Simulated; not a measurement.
# MoCl2O (triplet): from a generated start to a stationary point

Aim: relax a generated start of MoCl2O (triplet) and see which bonds hold.

Program: an electronic-structure code, Gaussian basis. Level of theory: UKS PBE0/def2-TZVP. These are calculated values, not measurements.

## 1. Where the work starts

4 atoms, charge 0, spin multiplicity 3.

Atoms are counted from 1 here; the program's logs count them from 0.

Bond lengths: Mo1–O2 1.630 Å, Mo1–Cl3 2.165 Å, Mo1–Cl4 2.165 Å. Angles: O2–Mo1–Cl3 125.9°, O2–Mo1–Cl4 125.9°, Cl3–Mo1–Cl4 108.2°.

As a file:

```xyz
4
Cl2MoO
Mo    0.34951    0.00165   -0.01090
O     1.97822    0.00935   -0.06166
Cl   -0.92757    1.74906    0.02833
Cl   -0.91097   -1.75775    0.02898
```

The start was built by rule and, where that kept it together, relaxed with GFN2-xTB. Sticks and bond lists go by distance. No spin-orbit coupling is included. Elements past krypton take def2 core potentials. 

## 2. Relaxation

in.yaml

```yaml
crystal:
  periodic: [false, false, false]
  atoms:
    - {symbol: Mo, position_ang: [0.349506, 0.001652, -0.010895]}
    - {symbol: O, position_ang: [1.978224, 0.009351, -0.061664]}
    - {symbol: Cl, position_ang: [-0.927571, 1.749055, 0.028334]}
    - {symbol: Cl, position_ang: [-0.910975, -1.757746, 0.028976]}
basis:
  gaussian: {orbitals: def2-TZVP}
magnetization: {spin_polarized: true, initial_magnetization: 2}
hamiltonian: {xc: pbe0}
relax: {f_tol: 0.004, max_steps: 80}
```

Started as:

```bash
$ dft run in.yaml --threads 1 --pin off --events-out ev --progress --plain --max-ram 2176MiB
```

What it wrote:

```text
Functional definition: PBE0
  name "PBE0"
  cite "Adamo & Barone, J. Chem. Phys. 110, 6158 (1999) doi:10.1063/1.478522"
  cite "Perdew, Burke & Ernzerhof, Phys. Rev. Lett. 77, 3865 (1996) doi:10.1103/PhysRevLett.77.3865"
  parent pbe
  parameter a = 0.25
  parameter kappa = 0.804
  parameter beta = 0.06672455060314922
  exchange = (1 - a)*pbe_x(kappa = kappa, mu = beta*pi^2/3) + a*exact_x
  correlation = pbe_c(beta = beta)
1065 factors; their error is unknown
mean field evaluation 1: about -28936.5536 eV, gradient 4.2e1 eV
mean field evaluation 2: about -28856.2041 eV, gradient 1.4e2 eV
mean field evaluation 4: about -28942.2419 eV, gradient 9.0e0 eV
mean field evaluation 8: about -28942.6441 eV, gradient 1.2e-1 eV
mean field evaluation 16: about -28942.8019 eV, gradient 1.1e-3 eV
mean field -28942.80192778 eV, -1063.6283527102 hartree, gradient 3.4e-5 eV, S^2 2.017693; 0 other end points of the search recorded, 0 dependent functions left out
the calculation of the forces begins
reference -28942.80196625 eV, -1063.6283541240 hartree; 29, 27 occupied and 116, 118 virtual orbitals, 1065 factors
relax step   1: F+E_penalty+E_count = -28942.80192778 eV  Δ(F+E_penalty+E_count) = +0.000e0 eV  max|allowed force component| = 1.953e0 eV/Å  Δτ_max = 0.0000 Å  (38 SCF iters, accepted)
these checks for a lower state are left out or cut short: starts, cluster_reference, orbital_swaps, neighbouring_geometries, increment
1065 factors; their error is unknown
mean field -28943.06533641 eV, -1063.6380327989 hartree, gradient 2.7e-5 eV, S^2 2.023286; 0 other end points of the search recorded, 0 dependent functions left out
the calculation of the forces begins
reference -28943.06537510 eV, -1063.6380342206 hartree; 29, 27 occupied and 116, 118 virtual orbitals, 1065 factors
relax step   2: F+E_penalty+E_count = -28943.06533641 eV  Δ(F+E_penalty+E_count) = -2.634e-1 eV  max|allowed force component| = 4.086e-1 eV/Å  Δτ_max = 0.1854 Å  (46 SCF iters, accepted)
these checks for a lower state are left out or cut short: starts, cluster_reference, orbital_swaps, neighbouring_geometries, increment
1065 factors; their error is unknown
mean field evaluation 32: about -28942.9244 eV, gradient 4.7e-2 eV
mean field -28943.08018529 eV, -1063.6385784852 hartree, gradient 1.3e-5 eV, S^2 2.022241; 0 other end points of the search recorded, 0 dependent functions left out
the calculation of the forces begins
reference -28943.08022386 eV, -1063.6385799026 hartree; 29, 27 occupied and 116, 118 virtual orbitals, 1065 factors
relax step   3: F+E_penalty+E_count = -28943.08018529 eV  Δ(F+E_penalty+E_count) = -1.485e-2 eV  max|allowed force component| = 1.484e-1 eV/Å  Δτ_max = 0.0397 Å  (42 SCF iters, accepted)
these checks for a lower state are left out or cut short: starts, cluster_reference, orbital_swaps, neighbouring_geometries, increment
1065 factors; their error is unknown
mean field -28943.08067848 eV, -1063.6385966094 hartree, gradient 2.2e-5 eV, S^2 2.021899; 0 other end points of the search recorded, 0 dependent functions left out
the calculation of the forces begins
reference -28943.08071703 eV, -1063.6385980263 hartree; 29, 27 occupied and 116, 118 virtual orbitals, 1065 factors
relax step   4: F+E_penalty+E_count = -28943.08067848 eV  Δ(F+E_penalty+E_count) = -4.932e-4 eV  max|allowed force component| = 2.448e-2 eV/Å  Δτ_max = 0.0073 Å  (42 SCF iters, accepted)
these checks for a lower state are left out or cut short: starts, cluster_reference, orbital_swaps, neighbouring_geometries, increment
1065 factors; their error is unknown
mean field -28943.08068682 eV, -1063.6385969160 hartree, gradient 2.3e-5 eV, S^2 2.021863; 0 other end points of the search recorded, 0 dependent functions left out
the calculation of the forces begins
reference -28943.08072538 eV, -1063.6385983329 hartree; 29, 27 occupied and 116, 118 virtual orbitals, 1065 factors
relax step   5: F+E_penalty+E_count = -28943.08068682 eV  Δ(F+E_penalty+E_count) = -8.342e-6 eV  max|allowed force component| = 3.569e-3 eV/Å  Δτ_max = 0.0012 Å  (45 SCF iters, accepted)
1065 factors; their error is unknown
mean field evaluation 64: about -28942.2757 eV, gradient 1.2e1 eV
mean field -28943.08068682 eV, -1063.6385969160 hartree, gradient 2.3e-5 eV, S^2 2.021863; 1 other end points of the search recorded, 0 dependent functions left out
the calculation of the forces begins
reference -28943.08072538 eV, -1063.6385983329 hartree; 29, 27 occupied and 116, 118 virtual orbitals, 1065 factors
Total energy: -28943.08072538 eV, -1063.6385983329 hartree
Atom 0 at     0.277436     0.001311    -0.008648 Å, force     0.003569     0.000017    -0.000111 eV/Å
Atom 1 at     1.922365     0.009087    -0.059923 Å, force    -0.002588    -0.000012     0.000081 eV/Å
Atom 2 at    -0.864588     1.956883     0.026302 Å, force    -0.000496     0.001064     0.000015 eV/Å
Atom 3 at    -0.846028    -1.964969     0.027020 Å, force    -0.000485    -0.001068     0.000015 eV/Å
Dipole moment:     0.013837     0.000065    -0.000431 e Å
```

Run time: 53 s. Hardware: 1 thread of Intel Xeon Platinum 8488C, shared host; peak memory 0.43 GiB.

The steps of the relaxation:

| step | energy from step 1 (eV) | largest force component (eV/Å) |
| --- | --- | --- |
| 1 | 0.0000 | 1.9533 |
| 2 | -0.2634 | 0.4086 |
| 3 | -0.2783 | 0.1484 |
| 4 | -0.2787 | 0.0245 |
| 5 | -0.2788 | 0.0036 |

Bonds that changed most:

| bond | before (Å) | after (Å) | change (Å) |
| --- | --- | --- | --- |
| Mo1–Cl4 | 2.165 | 2.265 | +0.100 |
| Mo1–Cl3 | 2.165 | 2.265 | +0.100 |
| Mo1–O2 | 1.630 | 1.646 | +0.016 |

Mulliken charges at the end point, from the report:

| atom | value (e) |
| --- | --- |
| Mo1 | 1.27 |
| O2 | -0.49 |
| Cl3 | -0.39 |
| Cl4 | -0.39 |

At the end: Bond lengths: Mo1–O2 1.646 Å, Mo1–Cl3 2.265 Å, Mo1–Cl4 2.265 Å. Angles: O2–Mo1–Cl3 120.0°, O2–Mo1–Cl4 120.0°, Cl3–Mo1–Cl4 119.9°.

## 3. Summary of results

```
                  quantity           value
                     steps               5
             energy gained        0.279 eV
shift from the start (rms)         0.160 Å
              total energy  -28943.0807 eV
             dipole moment          0.07 D
                      ⟨S²⟩           2.022
```

**Reading.** The bonds of the start are those of the end. Mo1–Cl4 went from 2.165 to 2.265 Å. No vibrations were run, so this is a stationary point, not a proven minimum, and this spin need not be the ground state's.
